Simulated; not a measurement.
**MgO: energies, forces and stress near the listed structure**

A set of self-consistent runs on MgO under moves of single atoms, distortions along a subgroup's directions, distortions that keep the symmetry, to map its energy surface near the listed cell.

Program: an electronic-structure code. Level of theory: DFT PBEsol, scalar-relativistic, plane waves, PAW. These are calculated values, not measurements.

## Step 1: The starting structure

Symmetry: P6_3mc, No. 186, hexagonal system. The conventional cell has a = 3.308 Å, b = 3.308 Å, c = 4.983 Å, α = 90.00°, β = 90.00°, γ = 120.00°. Mg (site symmetry 3m) has 4 O at 1.97 to 1.99 Å as nearest neighbours. Around O (site symmetry 3m) lie 4 Mg at 1.97 to 1.99 Å.

As a file:

```
CELL_PARAMETERS angstrom
3.30779 0.00000 0.00000
-1.65389 2.86463 0.00000
0.00000 0.00000 4.98288
ATOMIC_POSITIONS crystal
Mg 0.33333 0.66667 0.00216
Mg 0.66667 0.33333 0.50216
O 0.33333 0.66667 0.40244
O 0.66667 0.33333 0.90244
```

The structure comes from the Materials Project (structure only).

## Step 2: A single atom displaced

Against the listed cell: atom 3 (O) moved by 0.09 Å.

Contents of input.yaml:

```yaml
crystal:
  lattice:
    - [3.3077869865, 0.0, 0.0]
    - [-1.6538934933, 2.8646275606, 0.0]
    - [0.0, 0.0, 4.98288167]
  atoms:
    - { symbol: Mg, position: [0.33333333, 0.66666667, 0.00215974] }
    - { symbol: Mg, position: [0.66666667, 0.33333333, 0.50215974] }
    - { symbol: O, position: [0.3583933844, 0.6634097021, 0.3994620637] }
    - { symbol: O, position: [0.66666667, 0.33333333, 0.90244026] }
basis:
  ecutwfc: 420
kpoints:
  mp_grid: { grid: [9, 9, 6] }
hamiltonian:
  xc: pbesol
scf:
  occupations: { method: gaussian, width: 0.02 }
output:
  forces: true
  stress: true
  eigenvalues: true
```

Started as:

```bash
$ dft run input.yaml --threads 1 --pin off --max-ram 1331MiB --backend cpu --events-out ev --progress --plain --runs-dir out
```

## Step 3: A distortion that keeps the symmetry

Contents of input.yaml:

```yaml
crystal:
  lattice:
    - [3.4826035287, 0.0, 0.0]
    - [-1.7413017644, 3.0160231272, 0.0]
    - [0.0, 0.0, 4.9472540661]
  atoms:
    - { symbol: Mg, position: [0.33333333, 0.66666667, 0.0081803526] }
    - { symbol: Mg, position: [0.66666667, 0.33333333, 0.5081803526] }
    - { symbol: O, position: [0.33333333, 0.66666667, 0.3964196474] }
    - { symbol: O, position: [0.66666667, 0.33333333, 0.8964196474] }
basis:
  ecutwfc: 420
kpoints:
  mp_grid: { grid: [9, 9, 6] }
hamiltonian:
  xc: pbesol
scf:
  occupations: { method: gaussian, width: 0.02 }
output:
  forces: true
  stress: true
  eigenvalues: true
```

## Step 4: A distortion of lower symmetry

Contents of input.yaml:

```yaml
crystal:
  lattice:
    - [3.2499337921, -0.0324163125, -0.1984672192]
    - [-1.6530402462, 2.8565436751, -0.0033200571]
    - [-0.2989729002, -0.1783871638, 4.8268676449]
  atoms:
    - { symbol: Mg, position: [0.2999636468, 0.6583409804, 0.0239483369] }
    - { symbol: Mg, position: [0.6655989236, 0.2896836766, 0.5121900805] }
    - { symbol: O, position: [0.3545609725, 0.6798516301, 0.404677921] }
    - { symbol: O, position: [0.6798764571, 0.3721237129, 0.8683816547] }
basis:
  ecutwfc: 420
kpoints:
  mp_grid: { grid: [9, 9, 6] }
hamiltonian:
  xc: pbesol
scf:
  occupations: { method: gaussian, width: 0.02 }
output:
  forces: true
  stress: true
  eigenvalues: true
  populations: true
```

Q: Predict the outcome of this session. Wanted: for each run, case; energy; pressure; largest force.

As calculated:

```
step                                  case  energy (meV/atom)  pressure (GPa)  largest force (eV/Å)  gap on the mesh (eV)
   2               a single atom displaced               +0.0             0.8                  0.97                  3.34
   3  a distortion that keeps the symmetry              +61.0            -8.1                  0.88                  2.87
   4        a distortion of lower symmetry             +316.9            19.4                  4.68                  3.41
```

Energies are counted from step 2, with the smearing taken to zero. 

**Reading.** Among the distorted cells of the listed formula and level the largest force, 4.68 eV/Å, acts on O4 in step 4. Among the distorted cells the gap runs from 2.87 eV to 3.41 eV.

Cost: 3 timed runs behind this (PBEsol single point; inputs of 4 atoms) took 4.7 to 28 s of wall time each, on one thread (processor not recorded). The program was a development build.
